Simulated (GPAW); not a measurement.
# Tl3Pb2: relaxation of the atoms with vdW-DF-cx

The system is Tl3Pb2, a slab with vacuum.

```
CELL_PARAMETERS angstrom
3.48635 0.00000 0.00000
-1.74318 3.01927 0.00000
0.00000 0.00000 26.62644
ATOMIC_POSITIONS crystal
Tl 0.33333 0.66667 0.28167
Pb 0.66667 0.33333 0.39084
Tl 0.00000 0.00000 0.50000
Pb 0.33333 0.66667 0.60916
Tl 0.66667 0.33333 0.71833
```

The cell isn't the ideal one: the (0 0 1) slab of TlPb, cut from the database cell, not relaxed.

| Item | Value |
| --- | --- |
| Program | GPAW 26.7.0 |
| Task | relaxation of the atoms |
| Functional | vdW-DF-cx |
| Potentials or basis | GPAW PAW data sets (gpaw-data 1.2.1) |
| Cutoff | 450 eV |
| Basis | pw |
| k mesh | 9 × 9 × 1 |
| Occupations | fermi-dirac, width 0.05 eV |
| Spin | no spin polarisation |
| random start of the orbitals | yes |
| Maxiter | 50 |
| Dipole layer | yes |
| Optimizer | BFGS |
| Fmax | 0.02 eV/Å |
| Max steps | 60 |
| Eigensolver | ppcg |

| Property | Result |
| --- | --- |
| Energy gained by relaxing | 4.9 meV/atom |
| Ionic steps | 12 |
| Band gap on the k mesh | none (metal or under the smearing width) |
| Dipole across the slab | 0.00 e·Å |
| Work function of the upper face | 4.02 eV |
| Work function of the lower face | 3.98 eV |

The path:
| step | energy change (eV) | largest force (eV/Å) |
| --- | --- | --- |
| 1 | 0.0000 | 0.1090 |
| 2 | -0.0002 | 0.1068 |
| 3 | -0.0122 | 0.1370 |
| 4 | -0.0126 | 0.1364 |
| 5 | -0.0165 | 0.1146 |
| 6 | -0.0183 | 0.1432 |
| 7 | -0.0197 | 0.1354 |
| 8 | -0.0202 | 0.1274 |
| 9 | -0.0214 | 0.0979 |
| 10 | -0.0228 | 0.0985 |
| 11 | -0.0240 | 0.0995 |
| 12 | -0.0245 | 0.0997 |

Final structure:
```yaml
crystal:
  lattice:
    - [3.48635, 0.00000, 0.00000]
    - [-1.74318, 3.01927, 0.00000]
    - [0.00000, 0.00000, 26.62644]
  atoms:
    - { symbol: Tl, position: [0.33333, 0.66667, 0.28167] }
    - { symbol: Pb, position: [0.66667, 0.33333, 0.39084] }
    - { symbol: Tl, position: [0.00000, 0.00000, 0.49546] }
    - { symbol: Pb, position: [0.33333, 0.66667, 0.60008] }
    - { symbol: Tl, position: [0.66667, 0.33333, 0.70704] }
```

Levels at points of the mesh, in eV from the Fermi level:
```
           k point  band 30  band 31  band 32  band 33  band 34  band 35  band 36  band 37
(0.00, 0.00, 0.00)    -6.64    -2.74    -1.02     1.01     1.48     2.70     2.92     4.52
```

Run time: 19 min on 1 thread of Intel(R) Xeon(R) Platinum 8488C (Sapphire Rapids) (shared host), peak memory 0.36 GiB.

Caveat: the cutoff is short for stress and forces, so pressures can be off by a GPa or more; the real-space grid changes only in steps as the cell moves; the PAW data sets were made with another functional, which shifts forces and pressure a little. The run has no spin-orbit coupling, so splittings on Pb, Tl are missing.
